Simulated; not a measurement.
# AlAsH4+ (quartet): one geometry, many settings, part 2 of 2

Gaussian basis; the settings change from run to run. Earlier steps stand in the parts before.

### 5 CCSDT on ROHF/STO-3G

Input file in.yaml:

```yaml
crystal:
  periodic: [false, false, false]
  atoms:
    - {symbol: Al, position_ang: [0.058135, 0.092227, 1.881599]}
    - {symbol: As, position_ang: [0.016062, -0.047512, -0.695616]}
    - {symbol: H, position_ang: [-1.091638, 1.087023, 1.230058]}
    - {symbol: H, position_ang: [-0.486338, -1.297543, 2.448035]}
    - {symbol: H, position_ang: [0.248803, 1.377499, -1.155199]}
    - {symbol: H, position_ang: [-1.420944, -0.104175, -1.185263]}
basis:
  gaussian: {orbitals: STO-3G}
total_charge: 1
magnetization: {spin_polarized: false, initial_magnetization: 3}
correlation: {method: ccsdt, electrons: outside_noble_gas, diis_vectors: 2}
```

On the command line:

```console
dft run in.yaml --threads 1 --pin off --events-out ev --progress --plain --max-ram 2393MiB
```

Log:

```text
Functional definition: HF
  name "HF"
  cite "Fock, Z. Phys. 61, 126 (1930) doi:10.1007/BF01340294"
  parent pbe
  exchange = exact_x
  correlation = 0
445 factors; integrals over basis functions are off by at most 4.2e-8 eV
mean field evaluation 1: about -66673.4740 eV, gradient 7.9e0 eV
mean field evaluation 2: about -66673.4928 eV, gradient 7.9e0 eV
mean field evaluation 4: about -66674.2872 eV, gradient 1.7e0 eV
mean field evaluation 8: about -66674.6518 eV, gradient 1.4e0 eV
mean field evaluation 16: about -66674.6934 eV, gradient 2.8e-6 eV
mean field evaluation 32: about -66674.6934 eV, gradient 8.9e-3 eV
mean field -66674.69338293 eV, -2450.2497880921 hartree, gradient 2.8e-6 eV, S^2 3.750000; 2 other end points of the search recorded, 0 dependent functions left out
mean field evaluation 64: about -66674.8424 eV, gradient 3.5e-1 eV
19 core orbitals not correlated: weight in the atoms' cores, before any rotation towards them, 0.994 or more for the frozen orbitals, at most 0.003 for the correlated occupied ones
reference -66674.69338293 eV, -2450.2497880921 hartree; 7, 4 occupied and 5, 8 virtual orbitals, 445 factors
second order -1.30130784 eV of doubles, -0.05740727 eV of singles
cycle   1  -1.83888507 eV  change   -4.8e-1 eV  update   7.4e-2
cycle   2  -2.19714199 eV  change   -3.6e-1 eV  update   4.4e-2
cycle   3  -2.26874812 eV  change   -7.2e-2 eV  update   2.5e-2
cycle   4  -2.29696934 eV  change   -2.8e-2 eV  update   1.5e-2
cycle   5  -2.31004858 eV  change   -1.3e-2 eV  update   1.2e-2
cycle   6  -2.32629997 eV  change   -1.6e-2 eV  update   9.1e-3
cycle   7  -2.33591281 eV  change   -9.6e-3 eV  update   6.6e-3
cycle   8  -2.33959122 eV  change   -3.7e-3 eV  update   4.6e-3
cycle   9  -2.33987662 eV  change   -2.9e-4 eV  update   3.2e-3
cycle  10  -2.33889875 eV  change    9.8e-4 eV  update   2.0e-3
cycle  11  -2.33757550 eV  change    1.3e-3 eV  update   1.5e-3
cycle  12  -2.33623786 eV  change    1.3e-3 eV  update   1.2e-3
cycle  13  -2.33495133 eV  change    1.3e-3 eV  update   1.0e-3
cycle  14  -2.33362696 eV  change    1.3e-3 eV  update   8.6e-4
cycle  15  -2.33241717 eV  change    1.2e-3 eV  update   6.9e-4
cycle  16  -2.33160557 eV  change    8.1e-4 eV  update   5.5e-4
cycle  17  -2.33113082 eV  change    4.7e-4 eV  update   4.3e-4
cycle  18  -2.33093712 eV  change    1.9e-4 eV  update   3.1e-4
cycle  19  -2.33095030 eV  change   -1.3e-5 eV  update   2.0e-4
cycle  20  -2.33101981 eV  change   -7.0e-5 eV  update   1.4e-4
cycle  21  -2.33110813 eV  change   -8.8e-5 eV  update   1.1e-4
cycle  22  -2.33120624 eV  change   -9.8e-5 eV  update   8.8e-5
cycle  23  -2.33131037 eV  change   -1.0e-4 eV  update   7.4e-5
cycle  24  -2.33140539 eV  change   -9.5e-5 eV  update   5.9e-5
cycle  25  -2.33147168 eV  change   -6.6e-5 eV  update   4.8e-5
cycle  26  -2.33152262 eV  change   -5.1e-5 eV  update   3.9e-5
cycle  27  -2.33155772 eV  change   -3.5e-5 eV  update   3.0e-5
cycle  28  -2.33156457 eV  change   -6.9e-6 eV  update   1.9e-5
cycle  29  -2.33156291 eV  change    1.7e-6 eV  update   1.3e-5
cycle  30  -2.33155714 eV  change    5.8e-6 eV  update   9.7e-6
cycle  31  -2.33154920 eV  change    7.9e-6 eV  update   7.7e-6
cycle  32  -2.33154098 eV  change    8.2e-6 eV  update   6.2e-6
cycle  33  -2.33153395 eV  change    7.0e-6 eV  update   4.8e-6
cycle  34  -2.33152909 eV  change    4.9e-6 eV  update   4.0e-6
cycle  35  -2.33152485 eV  change    4.2e-6 eV  update   3.4e-6
cycle  36  -2.33152091 eV  change    3.9e-6 eV  update   2.7e-6
cycle  37  -2.33151965 eV  change    1.3e-6 eV  update   1.7e-6
cycle  38  -2.33151929 eV  change    3.6e-7 eV  update   1.2e-6
cycle  39  -2.33151952 eV  change   -2.3e-7 eV  update   8.6e-7
cycle  40  -2.33152006 eV  change   -5.4e-7 eV  update   6.6e-7
cycle  41  -2.33152060 eV  change   -5.4e-7 eV  update   5.1e-7
cycle  42  -2.33152110 eV  change   -5.0e-7 eV  update   4.0e-7
cycle  43  -2.33152143 eV  change   -3.2e-7 eV  update   3.3e-7
Total energy: -66677.02490435 eV, -2450.3354699242 hartree
```

Wall time 0.9 s (1 thread of Arm Neoverse V2, shared host).

From the report: correlation -2.3315 eV; T1 0.063; largest double amplitude 0.08.

### 6 NEVPT2(3,6)/6-31G

Changes to in.yaml since step 5:

```diff
@@ -10,5 +10,5 @@
 basis:
-  gaussian: {orbitals: STO-3G}
+  gaussian: {orbitals: 6-31G}
 total_charge: 1
 magnetization: {spin_polarized: false, initial_magnetization: 3}
-correlation: {method: ccsdt, electrons: outside_noble_gas, diis_vectors: 2}
+correlation: {method: sc_nevpt2, electrons: outside_noble_gas, active_space: {window: {electrons: 3, orbitals: 6}, states: [{multiplicity: 4, weights: [1, 1]}]}}
```

Same command.

Log:

```text
Functional definition: HF
  name "HF"
  cite "Fock, Z. Phys. 61, 126 (1930) doi:10.1007/BF01340294"
  parent pbe
  exchange = exact_x
  correlation = 0
942 factors; integrals over basis functions are off by at most 2.1e-7 eV
mean field evaluation 1: about -67417.0975 eV, gradient 1.1e1 eV
mean field evaluation 2: about -67417.1075 eV, gradient 1.1e1 eV
mean field evaluation 4: about -67418.4205 eV, gradient 2.8e0 eV
mean field evaluation 8: about -67418.6085 eV, gradient 8.0e-1 eV
mean field evaluation 16: about -67418.6282 eV, gradient 5.9e-5 eV
mean field evaluation 32: about -67418.9402 eV, gradient 3.0e-2 eV
mean field -67418.94019756 eV, -2477.6003540613 hartree, gradient 2.9e-6 eV, S^2 3.750000; 3 other end points of the search recorded, 0 dependent functions left out
reference -67418.94019756 eV, -2477.6003540613 hartree; 26, 23 occupied and 24, 27 virtual orbitals, 942 factors
state -67418.90282575 eV, -2477.5989806726 hartree
state -67414.78902729 eV, -2477.4478013678 hartree
state -67418.90282575 eV, -2477.5989806726 hartree; corrected -67421.01208337 eV, -2477.6764944605 hartree
state -67414.78902729 eV, -2477.4478013678 hartree; corrected -67416.96191399 eV, -2477.5276534811 hartree
state -67418.60325932 eV, -2477.5879718095 hartree
state -67414.18115088 eV, -2477.4254623216 hartree
state -67418.60325932 eV, -2477.5879718095 hartree; corrected -67420.85808573 eV, -2477.6708351518 hartree
state -67414.18115088 eV, -2477.4254623216 hartree; corrected -67416.44515885 eV, -2477.5086630801 hartree
state -67418.90282575 eV, -2477.5989806726 hartree; corrected -67421.01208337 eV, -2477.6764944605 hartree
state -67414.78902729 eV, -2477.4478013678 hartree; corrected -67416.96191399 eV, -2477.5276534811 hartree
Total energy: -67418.98699868 eV, -2477.6020739708 hartree
```

It took 12 s on 1 thread of Arm Neoverse V2, shared host.

From the report: 20 determinants; active occupations (of the averaged states) 1.00, 1.00, 0.50, 0.50, 0.00, 0.00.

### 7 All runs side by side

```
                                        level         correlated  functions  energy (eV)    time
MRCISD+Q(3,8)/STO-3G (mean of several states)            valence         31  -66675.5663   5.5 s
                         CCSDTQ on UHF/STO-3G  outside noble gas         31  -66677.0263   9.5 s
                           CCSD on UHF/STO-3G            valence         31  -66677.0054  0.66 s
                         CCSDT on ROHF/STO-3G  outside noble gas         31  -66677.0249   0.9 s
   NEVPT2(3,6)/6-31G (mean of several states)  outside noble gas         50  -67418.9870    12 s
```

### 8 Summary of results

What follows sums up all 2 parts.

| quantity | value |
| --- | --- |
| runs | 5 |
| quickest | CCSD on UHF/STO-3G, 0.66 s |
| slowest | NEVPT2(3,6)/6-31G (mean of several states), 12 s |

What this shows: Total energies in different bases, with other cores or another treatment of relativity can't be set against each other. NEVPT2(3,6)/6-31G (mean of several states) took 17 times as long as CCSD on UHF/STO-3G; the jobs differ in more than the method.
